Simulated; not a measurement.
# NaVF3: what changed settings do, part 3 of 4

Aim: change settings of a sound input for NaVF3 at random, sound and unsound, see how each run ends, and step back from each failure until it runs.

DFT PBE, scalar-relativistic, plane waves, PAW for the reference; the trials change it, as their inputs show.

These settings were drawn at random to show what each does; none of the numbers is a converged property of the crystal.

The input of step 2, to which the differences refer:

```yaml
crystal:
  lattice:
    - [4.167837, 0.0, 0.0]
    - [0.0, 4.167837, 0.0]
    - [0.0, 0.0, 4.167837]
  atoms:
    - { symbol: Na, position: [0.0, 0.0, 0.0] }
    - { symbol: V, position: [0.5, 0.5, 0.5], spin: 2.0 }
    - { symbol: F, position: [0.0, 0.5, 0.5] }
    - { symbol: F, position: [0.5, 0.0, 0.5] }
    - { symbol: F, position: [0.5, 0.5, 0.0] }
basis:
  ecutwfc: 420
kpoints:
  mp_grid: { grid: [4, 4, 4] }
hamiltonian:
  xc: pbe
scf:
  occupations: { method: gaussian, width: 0.1 }
  lower_state_search: "off"
output:
  forces: true
  stress: true
  eigenvalues: true
  populations: true
magnetization:
  spin_polarized: true
```

## (8) Trial 4, with the charge set back

Input file input.yaml:

```yaml
crystal:
  lattice:
    - [4.167837, 0.0, 0.0]
    - [0.0, 4.167837, 0.0]
    - [0.0, 0.0, 4.167837]
  atoms:
    - { symbol: Na, position: [0.0, 0.0, 0.0] }
    - { symbol: V, position: [0.5, 0.5, 0.5], spin: 2.44 }
    - { symbol: F, position: [0.0, 0.5, 0.5] }
    - { symbol: F, position: [0.5, 0.0, 0.5] }
    - { symbol: F, position: [0.5, 0.5, 0.0] }
basis:
  ecutwfc: 420
kpoints:
  mp_grid: { grid: [2, 2, 1], shift: [0.49, 0.7, 0.97] }
hamiltonian:
  xc: pbe
scf:
  occupations: { method: gaussian, width: 0.1 }
  lower_state_search: "off"
  n_extra_bands: 12
  max_iter: 82
output:
  forces: true
  stress: true
  eigenvalues: true
  populations: true
magnetization:
  spin_polarized: true
```

Run with:

```bash
> dft run input.yaml --threads 1 --pin off --max-ram 1331MiB --backend cpu --events-out ev --progress --plain --runs-dir out
```

Standard output:

```text
Warning: crystal.symmetry: narrowed to the stabiliser of the k-point mesh — unitary ops 48 → 2; excluded 46 operations that carry the 2×2×1 mesh (shift [0.49, 0.7, 0.97]) neither onto itself nor onto its reverse (the run samples exactly the mesh kpoints.mp_grid names, as under crystal.symmetry.detect: false, and its converged state has the mesh's symmetry, not the crystal's; ε∞, the Born charges and the force constants of a linear response (`dielectric:` by the response, `phonons.method: dfpt`) are averaged over those of the crystal's operations that the state keeps within a tolerance, where `mesh_tensors`, `unaveraged_element` or `gamma_mean_max_change_ev_ang2` stands beside them; a row that `dielectric.field_direction` solves alone is averaged likewise, with nothing beside)
Warning: RAYON_NUM_THREADS=1 ignored (pool sized by the plan → 1); use --threads N
scf.n_extra_bands = 12 over 22 filled bands (N_el = 43.0): the run solves 34 bands
Engine: dft, x86_64-unknown-linux-gnu
Pseudopotentials: kind: paw
Pseudopotential: Na, paw, valence charge 9, recommended cutoff 420 eV (normal), Na.paw
Pseudopotential: V, paw, valence charge 13, recommended cutoff 420 eV (normal), V.paw
Pseudopotential: F, paw, valence charge 7, recommended cutoff 420 eV (normal), F.paw
Functional definition: PBE
  parameter kappa = 0.804
  parameter beta = 0.06672455060314922
  exchange = pbe_x(kappa = kappa, mu = beta*pi^2/3)
  correlation = pbe_c(beta = beta)
Crystal: 5 atoms, lattice volume = 72.399 Å³
Basis set: ecut = 420 eV, 1365 PW (Γ), exchange–correlation on 60×60×60 points (8 copies of the dense FFT grid, shifted against one another)
Bands: 34, of which v1, the nominal top of the filled ones, is band 22 counted from 1 (21 counted from 0)
Symmetry: 2 space group operations
k-points: 4
Non-local potential: Na, projectors of the file, l = 0: 3, l = 1: 2, l = 2: 1
Non-local potential: V, projectors of the file, l = 0: 3, l = 1: 2, l = 2: 3, l = 3: 1
Non-local potential: F, projectors of the file, l = 0: 2, l = 1: 2, l = 2: 1
PAW form: soft (Blöchl's): semilocal exchange-correlation on the pseudo side does not see the compensation charge
PAW one-centre angular grid: Na, 110 points (default); XC on 64 Gauss nodes
PAW one-centre angular grid: V, 590 points (default); XC on 64 Gauss nodes
PAW one-centre angular grid: F, 110 points (default); XC on 64 Gauss nodes
Initial density: superposition of atomic densities (chi_scale 0.1, normalization cell, long waves kept (reshape's long-wave potential 0.02 eV rms))
Starting moments: Σ|m| = 2.44 μB on 1 of 5 sites
Initial wavefunctions: pseudopotential atomic-orbital guess
Functional: x = pbe(κ = 0.804, μ = 0.2195149727645171), c = pbe(β = 0.06672455060314922)
SCF iter   1: F=—  HF=-6837.921502 eV  |F-HF|=—  |Δ(HF+E_count)|=         —  Δρ=2.10e-1 (↑2.10e-1 ↓1.95e-1)  dr2=1.28e2  dr2_m=6.16e-1  M=3.209 μB ∫|m|=3.271 μB  β_m=1.00  ethr=3.10e-3  ⟨swp⟩=5.2  Hψ=1067  notcnv=0  defer=6
preconditioner: auto → Kerker (q_TF=auto, 2.501 Å⁻¹)  [metal: Δε(μ)=0.048 eV  Ē_g=14.306 eV  σ=0.100 eV  W_gap=0.25  n_scr=18 (ndim 8)  ℏωp=22.7 eV  f_vac=0.013  D(μ)=10.39/eV (n_scr^D=170)]
spin=Collinear: Kerker preconditioning applied to the charge; magnetization (m = ρ↑ − ρ↓) channel mixes plain (no charge-response kernel on spin).
SCF iter   2: F=—  HF=-6827.634352 eV  |F-HF|=—  |Δ(HF+E_count)|=    1.03e1  Δρ=5.99e-2 (↑5.99e-2 ↓5.50e-2)  dr2=3.82e0  dr2_m=5.93e-1  M=3.000 μB ∫|m|=3.042 μB  β_m=1.00  ethr=3.10e-3  ⟨swp⟩=4.0  Hψ=629  notcnv=0  defer=52
preconditioner: auto → Resta (q_TF=auto, 2.501 Å⁻¹)  ε∞=3.6  [insulator: Δε(μ)=0.611 eV  Ē_g=12.389 eV  σ=0.100 eV  W_gap=1.00  n_scr=18 (ndim 8)  ℏωp=20.0 eV  f_vac=0.014  D(μ)=0.00/eV (n_scr^D=0)  ε∞_Penn≈3.6]
spin=Collinear: Resta preconditioning applied to the charge; magnetization (m = ρ↑ − ρ↓) channel mixes plain (no charge-response kernel on spin).
SCF iter   3: F=—  HF=-6827.318857 eV  |F-HF|=—  |Δ(HF+E_count)|=   3.15e-1  Δρ=2.99e-2 (↑2.99e-2 ↓2.62e-2)  dr2=1.32e0  dr2_m=1.86e-2  M=3.000 μB ∫|m|=3.070 μB  β_m=1.00  ethr=3.10e-3  ⟨swp⟩=2.0  Hψ=532  notcnv=0  defer=52
SCF iter   4: F=—  HF=-6827.155841 eV  |F-HF|=—  |Δ(HF+E_count)|=   1.63e-1  Δρ=1.20e-2 (↑1.20e-2 ↓1.06e-2)  dr2=2.65e-1  dr2_m=2.64e-3  M=3.000 μB ∫|m|=3.075 μB  β_m=0.30  ethr=3.08e-3  ⟨swp⟩=2.0  Hψ=518  notcnv=0  defer=52
Mixer restart at iter 4: flushing history
spin-set hold released at iteration 4 (site moments contracting): the magnetisation degrees of freedom join the quasi-Newton model from the next iteration; the mixer history was flushed
SCF iter   5: F=—  HF=-6827.178906 eV  |F-HF|=—  |Δ(HF+E_count)|=   2.31e-2  Δρ=6.72e-3 (↑6.72e-3 ↓6.02e-3)  dr2=1.02e-1  dr2_m=6.51e-4  M=3.000 μB ∫|m|=3.072 μB  β_m=0.53  ethr=6.15e-4  ⟨swp⟩=2.5  Hψ=310  notcnv=0  defer=52
SCF iter   6: F=—  HF=-6827.236045 eV  |F-HF|=—  |Δ(HF+E_count)|=   5.71e-2  Δρ=2.78e-3 (↑2.78e-3 ↓2.73e-3)  dr2=2.15e-2  dr2_m=3.63e-5  M=3.000 μB ∫|m|=3.071 μB  β_m=0.60  ethr=2.38e-4  ⟨swp⟩=2.0  Hψ=336  notcnv=0  defer=52
SCF iter   7: F=—  HF=-6827.243570 eV  |F-HF|=—  |Δ(HF+E_count)|=   7.52e-3  Δρ=6.97e-4 (↑6.97e-4 ↓6.23e-4)  dr2=1.20e-3  dr2_m=1.83e-5  M=3.000 μB ∫|m|=3.070 μB  β_m=0.80  ethr=5.01e-5  ⟨swp⟩=2.0  Hψ=388  notcnv=0  defer=52
SCF iter   8: F=—  HF=-6827.245229 eV  |F-HF|=—  |Δ(HF+E_count)|=   1.66e-3  Δρ=1.77e-4 (↑1.77e-4 ↓1.74e-4)  dr2=6.19e-5  dr2_m=9.12e-8  M=3.000 μB ∫|m|=3.070 μB  β_m=0.82  ethr=2.79e-6  ⟨swp⟩=2.0  Hψ=342  notcnv=0  defer=52
SCF iter   9: F=—  HF=-6827.244029 eV  |F-HF|=—  |Δ(HF+E_count)|=   1.20e-3  Δρ=1.29e-4 (↑1.21e-4 ↓1.29e-4)  dr2=2.72e-5  dr2_m=1.82e-7  M=3.000 μB ∫|m|=3.071 μB  β_m=0.75  ethr=1.44e-7  ⟨swp⟩=2.0  Hψ=432  notcnv=0  defer=52
SCF iter  10: F=—  HF=-6827.244034 eV  |F-HF|=—  |Δ(HF+E_count)|=   4.56e-6  Δρ=3.48e-5 (↑3.48e-5 ↓3.00e-5)  dr2=1.80e-6  dr2_m=5.22e-8  M=3.000 μB ∫|m|=3.071 μB  β_m=0.71  ethr=6.34e-8  ⟨swp⟩=2.0  Hψ=316  notcnv=0  defer=52
SCF iter  11: F=—  HF=-6827.244035 eV  |F-HF|=—  |Δ(HF+E_count)|=   1.53e-6  Δρ=8.72e-6 (↑8.72e-6 ↓7.78e-6)  dr2=1.51e-7  dr2_m=5.35e-9  M=3.000 μB ∫|m|=3.071 μB  β_m=0.86  ethr=4.19e-9  ⟨swp⟩=2.0  Hψ=384  notcnv=0  defer=52
SCF iter  12: F=-6827.244036 eV  HF=-6827.244036 eV  |F-HF|=2.06e-8  |Δ(HF+E_count)|=   4.14e-7  Δρ=2.62e-6 (↑2.60e-6 ↓2.62e-6)  dr2=1.64e-8  dr2_m=1.41e-10  M=3.000 μB ∫|m|=3.071 μB  ethr=2.33e-10  ⟨swp⟩=9.5  Hψ=1355  notcnv=0
SCF 1 converged in 12 iterations: F = -6827.244036 eV  dr2 = 1.64e-8
SCF converged after 12 iterations
Magnetization: 3.0000 μB (23.0000 up, 20.0000 down)
Absolute magnetization: 3.0712 μB (∫|ρ↑−ρ↓|, with the PAW one-centre terms)
Spin contamination: 0.0036 ħ² per cell (⟨S²⟩ above its minimum at these occupations)
Per-site moments (μB) at R_I (Å): [(0.0024350640870759548, 1.215681144801831), (2.228234644028715, 0.8596163812500001), (0.03495214063732711, 0.8596163812500001), (0.03647462211615819, 0.8596163812500001), (-0.006987002328574511, 0.8596163812500001)]
Free energy (F): -6827.244036 eV
Harris-Foulkes:  -6827.244036 eV  (|F-HF|=2.06e-8)
Internal energy: -6827.244036 eV  (E = F + TS)
E sigma→0 (E₀):  -6827.244036 eV
Fermi energy:    7.322916 eV
--- Per-component energies (eV) ---
  E_band       = -590.950300
  E_kinetic    = 1075.199240
  E_local      = -4545.191723  (includes V_loc(G=0)·N_el)
  E_nonlocal   = 296.613948
  E_hartree    = 1772.106958
  E_xc         = -407.006885
  E_vxc        = -519.617676  (∫ρ·V_xc dr)
  E_paw        = -1982.259772  (= ΣΔE_a)
  E_vpaw       = -442.171084  (= ΣTr[D̂ρ^β])
  E_aug_tail   = 0.006643  (compensation charges beyond the density's cutoff)
  E_ewald      = -3036.712445
  E_smearing   = -0.000000  (= −TS)
  E_closure    = -0.000000  (closes the sum)
  Σ components = -6827.244036   (vs F -6827.244036, Δ=0.00e0)
--- Forces (eV/Å), atoms counted from 1 ---
  atom   1  Na     0.00000000     0.00000000     0.00000000
  atom   2  V      0.00000000     0.00000000     0.00000000
  atom   3  F      0.00000000     0.00000000     0.00000000
  atom   4  F      0.00000000     0.00000000     0.00000000
  atom   5  F      0.00000000     0.00000000     0.00000000
  max |Σ_I F_I| component: 0.00e0 eV/Å
--- Stress (GPa, compression-positive) ---
       -4.503170       0.003674       0.001772
        0.003674      -3.995163      -0.027952
        0.001773      -0.027964       7.806237
  P = ⅓ Tr σ = -0.2307 GPa (-2.307 kbar)
--- Band table (eV; the first three rows and the last of 8) ---
  k-point 0 ↑: bands = ["-58.2500", "-47.1889", "-32.1917", "-32.1742", "-32.1652", "-19.1065", "-19.0969", "-19.0911", "-18.1633", "-18.0170", "-17.7796", "-1.1055", "-0.6030", "-0.3369", "-0.0949", "0.4638", "0.7409", "0.7925", "0.9272", "1.1027", "6.3245", "6.5060", "6.7302", "8.1747", "8.9735", "9.3012", "11.9022", "13.2882", "15.4519", "15.6142", "16.8025", "17.3233", "18.1642", "19.1021"]
  k-point 1 ↑: bands = ["-58.2502", "-47.1890", "-32.1920", "-32.1656", "-32.1594", "-19.1022", "-19.0934", "-19.0915", "-18.2628", "-18.0454", "-17.7662", "-0.8544", "-0.5150", "-0.2445", "0.1690", "0.6234", "0.8005", "0.9404", "1.0188", "1.0696", "6.1474", "6.3116", "6.4260", "7.8998", "8.1603", "8.6380", "12.6239", "13.8376", "15.1942", "15.8239", "16.9553", "17.5534", "17.8986", "18.2896"]
  k-point 2 ↑: bands = ["-58.2500", "-47.1889", "-32.1917", "-32.1742", "-32.1660", "-19.1062", "-19.0974", "-19.0911", "-18.1569", "-18.0166", "-17.7805", "-1.1172", "-0.6140", "-0.3621", "-0.0873", "0.4621", "0.7350", "0.7881", "0.9149", "1.1127", "6.3434", "6.5066", "6.7448", "8.1833", "9.0313", "9.3257", "11.9339", "13.1928", "15.4159", "15.5972", "16.8211", "17.3259", "18.2376", "19.0871"]
  k-point 3 ↓: bands = ["-55.6234", "-47.1880", "-29.5995", "-29.5775", "-29.5659", "-19.1018", "-19.0928", "-19.0912", "-18.1865", "-17.9764", "-17.7744", "-0.7303", "-0.3957", "-0.0806", "0.2868", "0.7519", "0.8581", "0.9947", "1.0691", "1.0882", "8.2258", "9.1422", "9.2960", "9.3745", "9.4417", "9.9100", "12.7421", "14.1057", "15.5714", "16.1885", "17.3889", "18.0137", "18.4183", "18.9978"]
--- Löwdin populations: 5 sites ---
  site symbol       q [e]    m [muB]
     0     Na      8.2344     0.0032
     1      V     11.7687     2.9358
     2      F      7.5848     0.0271
     3      F      7.5877     0.0283
     4      F      7.6898    -0.0103
  spilling = 0.003130 (of n_electrons = 43.000000)
```

Run time: 6 s. Hardware: 1 thread of an x86-64 CPU, shared host; peak memory 0.33 GiB.

The run converges in 12 SCF iterations on 4 irreducible k-points: energy 163 meV per atom above the reference, pressure -0.23 GPa, gap between the k-points 1.16 eV, cell moment 3.00 μB. It warns that the mesh lowers the symmetry.

(Part 3 of 4 ends here.)
